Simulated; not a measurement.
**MnS (I-4m2): electronic structure**

Aim: bands, density of states, charges and moments of MnS (I-4m2) at its relaxed cell.

Method: DFT PBE+U (U_eff = 3.9 eV on Mn 3d), scalar-relativistic, plane waves, PAW.

These runs use a low cutoff (300 eV) and a coarse mesh on purpose, to show what cheap settings give: their numbers aren't properties of the material.

## (1) The system as given

Symmetry: I-4m2, No. 119, tetragonal system. The conventional cell has a = 4.048 Å, b = 4.048 Å, c = 5.652 Å, α = 90.00°, β = 90.00°, γ = 90.00°. Mn (site symmetry -4m2) is surrounded by 4 S at 2.47 Å. S (site symmetry -4m2) is surrounded by 4 Mn at 2.47 Å.

As a file:

```
CELL_PARAMETERS angstrom
0.00000 2.86254 -2.86254
0.00000 2.86254 2.86254
5.65152 0.00000 0.00000
ATOMIC_POSITIONS crystal
Mn 0.00000 0.00000 0.00000
S 0.00000 0.50000 0.25000
Mn 0.50000 0.50000 0.50000
S 0.50000 0.00000 0.75000
```

The moments start at Mn 4.77, -4.77 μB.

## (2) A single point with the electronic structure

Input file input.yaml:

```yaml
crystal:
  lattice:
    - [0.0, 2.8625350973, -2.8625350973]
    - [0.0, 2.8625350973, 2.8625350973]
    - [5.6515162684, 0.0, 0.0]
  atoms:
    - { symbol: Mn, position: [0.0, 0.0, 0.0], spin: 4.77 }
    - { symbol: S, position: [0.0, 0.5, 0.2499999994] }
    - { symbol: Mn, position: [0.5, 0.5, 0.5], spin: -4.77 }
    - { symbol: S, position: [0.5, 1.0, 0.7500000006] }
basis:
  ecutwfc: 300
  ecutrho_ratio: 4
kpoints:
  mp_grid: { grid: [4, 4, 4] }
  band_path:
    path:
      - [[0.0, 0.0, 0.0], [0.5, 0.5, 0.0], [0.5, 0.5, 0.5], [0.5, 0.0, 0.5], [0.0, 0.0, 0.0], [0.0, 0.0, 1.0], [0.2434502, 0.0, 1.0]]
      - [[0.7565498, 0.0, 0.0], [0.0, 0.0, 0.0]]
      - [[0.5, 0.5, 0.0], [0.7565498, 0.2434502, 0.0]]
      - [[0.2434502, 0.2434502, 1.0], [0.0, 0.0, 1.0]]
    npoints: 14
hamiltonian:
  xc: pbe
  hubbard: { sites: [{ species: Mn, l: d, u_eff: 3.9 }] }
scf:
  occupations: { method: gaussian, width: 0.05 }
  lower_state_search: "off"
  n_extra_bands: 21
output:
  forces: true
  stress: true
  eigenvalues: true
  populations: true
  hubbard: { sites: [{ species: Mn, l: d }] }
  dos: { projected: true, de: 0.02, nscf_kmesh: { grid: [6, 6, 6] } }
  bader: true
magnetization:
  spin_polarized: true
checkpoint:
  read: start.run
  write: ck
  compress: false
  write_wavefunctions: false
  write_every: 100000
```

start.run is the folder with the converged state of an earlier run on this cell.

Run with:

```sh
$ dft run input.yaml --threads 1 --pin off --max-ram 2560MiB --backend cpu --events-out ev --progress --plain --runs-dir out
```

The log of the run:

```text
Warning: basis.ecutwfc = 300 eV is below the records' recommended 420 eV, and the density's cutoff is lower with it unless basis.ecutrho_ratio is high enough to keep the records' density cutoff: compare with a run at a higher cutoff
Warning: basis.ecutrho_ratio = 4 (ecutrho = 1200 eV) is below the records' recommended 1680 eV
Warning: checkpoint.read: spin seed differs: saved b85768f099e3…, current 17cb340b09dd…; the loaded state replaces the seed-built initial guess (but the starting_ns of a DFT+U solve that opens without the state's occupation matrices), so the run may converge into the producing seed's basin, or, where the symmetry group that follows from this deck's starting moments and starting_ns does not hold the saved magnetisation, lose that magnetisation at its first build. Where atoms have moved since the state was saved, this difference can also decide whether moments are moved with them. A self-consistent run of this deck without the state starts from its starting moments and, under a DFT+U term, its starting_ns
Warning: RAYON_NUM_THREADS=1 ignored (pool sized by the plan → 1); use --threads N
Mn: projections on atomic orbitals take those of the free atom [Ne] 3s2 3p6 3d5 4s2, of charge +0.00 (hamiltonian.pseudopotentials.projection_atoms); the dataset's partial waves leave at most 9.0e-7 of an orbital's norm unspanned inside its sphere
S: projections on atomic orbitals take those of the free atom [Ne] 3s2 3p4, of charge +0.00 (hamiltonian.pseudopotentials.projection_atoms); the dataset's partial waves leave at most 1.6e-7 of an orbital's norm unspanned inside its sphere
scf.n_extra_bands = 21 over 21 filled bands (N_el = 42.0): the run solves 42 bands
Engine: dft, x86_64-unknown-linux-gnu
Pseudopotentials: kind: paw
Pseudopotential: Mn, paw, valence charge 15, recommended cutoff 420 eV (normal), Mn.paw
Pseudopotential: S, paw, valence charge 6, recommended cutoff 420 eV (normal), S.paw
Functional definition: PBE
  parameter kappa = 0.804
  parameter beta = 0.06672455060314922
  exchange = pbe_x(kappa = kappa, mu = beta*pi^2/3)
  correlation = pbe_c(beta = beta)
Crystal: 4 atoms, lattice volume = 92.618 Å³
Basis set: ecut = 300 eV, 1067 PW (Γ), exchange–correlation on 48×48×64 points (8 copies of the dense FFT grid, shifted against one another)
Bands: 42, of which v1, the nominal top of the filled ones, is band 21 counted from 1 (20 counted from 0)
Symmetry: 8 space group operations
Space group: P-4m2 (ITA 115), of the structure as read, at distance tolerance 4.5e-5 Å
Magnetic group: BNS 115.290 (UNI 950), of the structure as read, at distance tolerance 4.5e-5 Å
k-points: 18 of 64 (time reversal used)
Non-local potential: Mn, projectors of the file, l = 0: 3, l = 1: 2, l = 2: 3, l = 3: 1
Non-local potential: S, projectors of the file, l = 0: 2, l = 1: 2, l = 2: 2
PAW form: soft (Blöchl's): semilocal exchange-correlation on the pseudo side does not see the compensation charge
PAW one-centre angular grid: Mn, 590 points (default); XC on 64 Gauss nodes
PAW one-centre angular grid: S, 110 points (default); XC on 64 Gauss nodes
Initial density: read from a saved state, or passed on in memory by an earlier SCF of this step, an earlier step, the calling program or the single point that the run made first
Stability of the state it starts from, as read at its close in the collinear treatment: not read, because at the end of the SCF the Hubbard occupations were still held fixed (held_rows); its run was given moments
Starting moments: Σ|m| = 9.54 μB on 2 of 4 sites; this step starts from the density that it was given
Initial wavefunctions: pseudopotential atomic-orbital guess
Functional: x = pbe(κ = 0.804, μ = 0.2195149727645171), c = pbe(β = 0.06672455060314922)
the translation (0.5, 0.5, 0.5) carries every atom to within crystal.symmetry.tolerance of an atom of its element with the starting moment reversed, but both spin channels are solved: the run starts from a saved state that isn't shown to keep it, or this solve from the single point that its walk made first
iter 1 solved again at ethr=1.48e-7 eV; its pass at ethr=3.10e-3 eV (dr2=6.22e-5 eV) is discarded
SCF iter   1: F=—  HF=-9602.317412 eV  |F-HF|=—  |Δ(HF+E_count)|=         —  Δρ=1.20e-7 (↑1.18e-7 ↓1.20e-7)  dr2=1.28e-11  dr2_m=6.61e-12  M=0.000 μB ∫|m|=9.706 μB  β_m=0.30  ethr=1.48e-7  ⟨swp⟩=3.6  Hψ=10646  notcnv=0
eigensolver tolerance schedule: the retry pair's looser diagonalisation over-reported the residual by 4848457.55 of it (diagonalisation noise at an unbounded share of the residual, at the tolerance the schedule requests for it); recorded, not acted on — ethr = c·dr2/N_el stays at c = 1.0e-1
preconditioner: auto → Resta (q_TF=auto, 2.391 Å⁻¹)  ε∞=3.2  [insulator: Δε(μ)=2.659 eV  Ē_g=13.206 eV  σ=0.050 eV  W_gap=1.00  n_scr=20 (ndim 8)  ℏωp=19.7 eV  f_vac=0.052  D(μ)=0.00/eV (n_scr^D=0)  ε∞_Penn≈3.2]
spin=Collinear: Resta preconditioning applied to the charge; magnetization (m = ρ↑ − ρ↓) channel mixes plain (no charge-response kernel on spin).
SCF iter   2: F=-9602.317411 eV  HF=-9602.317411 eV  |F-HF|=2.18e-11  |Δ(HF+E_count)|=   7.66e-7  Δρ=4.65e-8 (↑4.65e-8 ↓4.53e-8)  dr2=4.66e-12  dr2_m=5.60e-13  M=0.000 μB ∫|m|=9.706 μB  ethr=1.00e-12  ⟨swp⟩=6.6  Hψ=5243  notcnv=0
SCF 1 converged in 2 iterations: F = -9602.317411 eV  dr2 = 4.66e-12
NSCF: frozen V_eff on 130 k-points
the translation (0.5, 0.5, 0.5) carries every atom to within crystal.symmetry.tolerance of an atom of its element with the starting moment reversed, but both spin channels are solved: the SCF whose density it solves on was not solved under it
NSCF: frozen V_eff on 40 k-points
the translation (0.5, 0.5, 0.5) carries every atom to within crystal.symmetry.tolerance of an atom of its element with the starting moment reversed, but both spin channels are solved: the SCF whose density it solves on was not solved under it
SCF converged after 2 iterations
Magnetization: 0.0000 μB (21.0000 up, 21.0000 down)
Absolute magnetization: 9.7053 μB (∫|ρ↑−ρ↓|, with the PAW one-centre terms)
Spin contamination: 4.9506 ħ² per cell (⟨S²⟩ above its minimum at these occupations)
Per-site moments (μB) at R_I (Å): [(4.340596862488558, 1.0182385859822272), (-2.0063123654079208e-9, 1.0182385859822272), (-4.340596868033959, 1.0182385875834419), (-2.0063117801296146e-9, 1.0182385859822272)]
Free energy (F): -9602.317411 eV
Harris-Foulkes:  -9602.317411 eV  (|F-HF|=2.18e-11)
Internal energy: -9602.317411 eV  (E = F + TS)
E sigma→0 (E₀):  -9602.317411 eV
Fermi energy:    6.747481 eV
--- Per-component energies (eV) ---
  E_band       = -762.095543
  E_kinetic    = 807.748320
  E_local      = -5687.324009  (includes V_loc(G=0)·N_el)
  E_nonlocal   = 565.310184
  E_hartree    = 2330.538160
  E_xc         = -414.824685
  E_vxc        = -456.608453  (∫ρ·V_xc dr)
  E_hubbard    = 1.171952  (on-site DFT+U / exact-exchange correction)
  E_vhub       = -18.163909  (the Hubbard potential's part of the band-sum identity)
  E_paw        = -3817.442569  (= ΣΔE_a)
  E_vpaw       = -634.134127  (= ΣTr[D̂ρ^β])
  E_aug_tail   = -0.000024  (compensation charges beyond the density's cutoff)
  E_ewald      = -3387.494740
  E_smearing   = -0.000000  (= −TS)
  E_closure    = 0.000000  (closes the sum)
  Σ components = -9602.317411   (vs F -9602.317411, Δ=0.00e0)
--- Forces (eV/Å), atoms counted from 1 ---
  atom   1  Mn    -0.00000000     0.00000000    -0.00000000
  atom   2  S     -0.00000006    -0.00000000     0.00000000
  atom   3  Mn    -0.00000000     0.00000000    -0.00000000
  atom   4  S      0.00000006    -0.00000000     0.00000000
  max |Σ_I F_I| component: 9.71e-17 eV/Å
--- Stress (GPa, compression-positive) ---
       -0.091764      -0.000000       0.000000
       -0.000000       0.025064       0.000000
        0.000000       0.000000       0.025064
  P = ⅓ Tr σ = -0.0139 GPa (-0.139 kbar)
--- Band table (eV; the first three rows and the last of 36) ---
  k-point 0 ↑: bands = ["-75.5810", "-70.6839", "-44.3089", "-44.2958", "-44.2958", "-39.4994", "-39.4972", "-39.4972", "-6.5211", "-5.7464", "0.8213", "0.8852", "0.8852", "1.0695", "1.5462", "2.6549", "3.6932", "3.6932", "5.1502", "5.4174", "5.4174", "8.0769", "8.9835", "9.1468", "9.5521", "10.3290", "10.3290", "11.1512", "11.9519", "13.0523", "13.0523", "13.1268", "16.0302", "17.6072", "17.6513", "17.6513", "17.8044", "18.2961", "19.0052", "19.5117", "19.5117", "19.7502"]
  k-point 1 ↑: bands = ["-75.5810", "-70.6839", "-44.3102", "-44.2963", "-44.2963", "-39.5002", "-39.4976", "-39.4976", "-6.4156", "-5.8694", "0.7589", "0.8678", "0.8678", "1.0674", "1.5456", "2.8309", "3.7553", "3.7553", "4.7668", "5.3704", "5.3704", "8.6971", "9.1880", "9.4710", "9.5493", "10.1794", "10.1794", "10.8893", "11.9520", "12.6781", "13.5255", "13.5255", "15.2854", "16.2570", "16.3699", "16.3699", "17.6383", "18.2067", "19.8686", "20.1144", "20.1144", "20.5733"]
  k-point 2 ↑: bands = ["-75.5810", "-70.6839", "-44.3108", "-44.2975", "-44.2975", "-39.5006", "-39.4984", "-39.4984", "-6.1669", "-6.1376", "0.7020", "0.8507", "0.8507", "1.0691", "1.5435", "3.0239", "3.8211", "3.8211", "4.4235", "5.3197", "5.3197", "9.1679", "9.5452", "9.7181", "10.0463", "10.0463", "10.1843", "10.1904", "11.7068", "12.4081", "14.4418", "14.4418", "14.8474", "14.9420", "15.0367", "15.0367", "17.6774", "18.1121", "21.0059", "21.1570", "21.4110", "21.4110"]
  k-point 17 ↓: bands = ["-75.5810", "-70.6839", "-44.3095", "-44.2965", "-44.2965", "-39.4996", "-39.4986", "-39.4986", "-5.7603", "-5.7603", "0.8564", "1.1982", "1.2866", "1.5795", "1.5795", "2.5037", "2.6778", "3.3136", "3.5729", "3.5729", "3.8518", "8.9154", "8.9154", "9.3447", "9.6353", "9.7860", "12.1039", "12.1039", "12.4530", "13.7507", "14.0542", "14.0542", "14.3897", "14.4505", "17.5393", "18.7243", "19.2632", "19.4218", "19.4218", "19.7709", "19.8729", "19.8729"]
Occupation matrices written to <dir>
--- Löwdin populations: 4 sites ---
  site symbol       q [e]    m [muB]
     0     Mn     13.8557     4.7182
     1      S      7.0012     0.0000
     2     Mn     13.8557    -4.7182
     3      S      7.0012     0.0000
  spilling = 0.006816 (of n_electrons = 42.000000)
--- Bader charges: 4 sites ---
  site symbol  charge [e]  shift [e]    m [muB]
     0     Mn      1.2356     0.0009     4.6438
     1      S     -1.2356     0.0009     0.0000
     2     Mn      1.2356     0.0009    -4.6438
     3      S     -1.2356     0.0009     0.0000
  estimated error of the sums over rays = 3.7e-4 e
--- Occupation matrices: 2 shells (run DFT+U table (all-electron-ortho-atomic); ε = 5.32e-4) ---
  Mn0 d_3D: site group D2d (-42m)
  Mn0 d_3D up     Tr n = 4.9689  λ = 0.991 0.992 0.992 0.996 0.997  [yz 1.00 (T2 1.00) B2(1.00) | 2× xz 0.50 (T2 1.00) E(1.00) | 2× z2 0.50 (E 1.00) A1(0.50)]
  Mn0 d_3D dn     Tr n = 0.2896  λ = 0.025 0.029 0.076 0.076 0.084  [x2-y2 0.75 (E 1.00) A1(1.00) | z2 0.75 (E 1.00) B1(1.00) | 2× xz 0.50 (T2 1.00) E(1.00) | yz 1.00 (T2 1.00) B2(1.00)]
  Mn2 d_3D: site group D2d (-42m)
  Mn2 d_3D up     Tr n = 0.2896  λ = 0.025 0.029 0.076 0.076 0.084  [x2-y2 0.75 (E 1.00) A1(1.00) | z2 0.75 (E 1.00) B1(1.00) | 2× xz 0.50 (T2 1.00) E(1.00) | yz 1.00 (T2 1.00) B2(1.00)]
  Mn2 d_3D dn     Tr n = 4.9689  λ = 0.991 0.992 0.992 0.996 0.997  [yz 1.00 (T2 1.00) B2(1.00) | 2× xz 0.50 (T2 1.00) E(1.00) | 2× z2 0.50 (E 1.00) A1(0.50)]
  Tr n, λ and their labels are of the run-group-symmetrised matrices; stabiliser: 16 of 32 elements of G0×{1,Θ} (closed), max defect 1.1e-8 at τ = 1.1e-4
```

Run time: 99 s. Hardware: 1 thread of Intel Xeon Platinum 8259CL at 2.50GHz (Skylake/Cascade Lake), shared host; peak memory 0.67 GiB.

Read off: volume 23.155 Å³/atom, pressure -0.01 GPa, gap on the mesh 2.66 eV, moments in the atoms' spheres Mn 4.34, -4.34 μB.

Levels next to the Fermi level at the named points, in eV from the valence-band top:

```csv
point,filled,empty
Γ ↑,-0.27 0.00 0.00,2.66 3.57 3.73
X ↑,-1.49 -1.49 -1.23,3.07 3.07 3.51
P ↑,-1.84 -1.84 -1.57,3.50 3.50 3.93
N ↑,-0.90 -0.22 -0.14,3.71 3.95 4.02
M ↑,-0.27 0.00 0.00,2.66 3.57 3.73
S ↑,-1.13 -0.52 -0.09,3.51 3.85 4.14
S0 ↑,-1.13 -0.52 -0.09,3.51 3.85 4.14
R ↑,-1.27 -0.83 -0.68,3.58 3.72 4.09
G ↑,-1.27 -0.83 -0.68,3.58 3.72 4.09
Γ ↓,-0.27 0.00 0.00,2.66 3.57 3.73
X ↓,-1.49 -1.49 -1.23,3.07 3.07 3.51
P ↓,-1.84 -1.84 -1.57,3.50 3.50 3.93
N ↓,-0.90 -0.22 -0.14,3.71 3.95 4.02
M ↓,-0.27 0.00 0.00,2.66 3.57 3.73
S ↓,-1.13 -0.52 -0.09,3.51 3.85 4.14
S0 ↓,-1.13 -0.52 -0.09,3.51 3.85 4.14
R ↓,-1.27 -0.83 -0.68,3.58 3.72 4.09
G ↓,-1.27 -0.83 -0.68,3.58 3.72 4.09
```

Highest filled and lowest empty level along the path:

```csv
distance (1/Å),highest filled (eV),lowest empty (eV)
0.00,0.00,2.66
0.39,-0.42,3.66
0.78,-1.07,3.29
1.14,-1.24,3.08
1.34,-1.55,3.25
1.53,-1.57,3.46
1.76,-1.46,3.50
2.04,-0.69,3.58
2.32,-0.18,3.72
2.63,-0.14,3.67
2.97,-0.08,3.70
3.32,0.00,2.71
3.70,-0.06,3.42
4.10,-0.08,3.64
4.50,0.00,2.66
4.63,-0.01,2.88
4.77,-0.05,3.28
4.87,-0.09,3.51
5.29,-0.26,3.79
5.71,-0.08,3.44
6.05,-1.23,3.07
6.25,-1.17,3.16
6.45,-0.95,3.40
6.61,-0.68,3.58
6.80,-0.34,3.62
6.99,-0.08,2.94
```

States per cell in windows of 1 eV (zero at the valence-band top), total and by projection:

```csv
from,to,up,down,Mn 3d,S 3p,Mn 4s
-7,-6,0.00,0.00,0.00,0.00,0.00
-6,-5,0.00,0.00,0.00,0.00,0.00
-5,-4,3.73,3.73,6.04,1.23,0.14
-4,-3,1.99,1.99,2.55,1.08,0.27
-3,-2,1.20,1.20,0.41,1.63,0.27
-2,-1,2.13,2.13,0.65,3.41,0.07
-1,0,1.95,1.95,0.76,2.97,0.03
0,1,0.00,0.00,0.00,0.00,0.00
1,2,0.00,0.00,0.00,0.00,0.00
2,3,0.00,0.00,0.00,0.00,0.00
3,4,2.04,2.04,3.06,0.13,0.21
4,5,3.23,3.23,5.16,0.40,0.33
5,6,1.00,1.00,0.40,0.21,0.61
```

The projection uses the shells of the potentials' files: it has no valence p orbitals on Mn, so such weight is missing from the shares.

The shells' filling, with natural orbitals sorted by occupation:

```csv
shell,channel,electrons,over 0.8,0.2 to 0.8,under 0.2
Mn 3d (atom 1),up,4.97,5,0,0
Mn 3d (atom 1),down,0.29,0,0,5
Mn 3d (atom 3),up,0.29,0,0,5
Mn 3d (atom 3),down,4.97,5,0,0
```

Spin moments on the atoms, as numbers (put along z; the direction is arbitrary without spin–orbit coupling):

```csv
atom,x (μB),y (μB),z (μB)
Mn1,0.00,0.00,4.34
Mn3,0.00,0.00,-4.34
```

## (3) Results

| quantity | value |
| --- | --- |
| pressure | -0.01 GPa |
| gap | 2.66 eV on the path, direct |
| spin moments in spheres | Mn 4.34, -4.34 μB |
| Bader charges | Mn +1.24; S -1.24 e |

In words: Only this one magnetic order is considered here. It has a direct gap of 2.66 eV on the path (valence top at Γ, conduction bottom at Γ); the top 0.3 eV of the valence band is led by S 3p (79 % of the projected weight), the lowest 1 eV of the conduction band by Mn 3d (87 % of the projected weight). The Bader partition leaves Mn most positive, at +1.24 e. Open d and f shells can converge to several self-consistent states; these numbers belong to the ones reached here.

These runs use a low cutoff (300 eV) and a coarse mesh on purpose, to show what cheap settings give: their numbers aren't properties of the material.
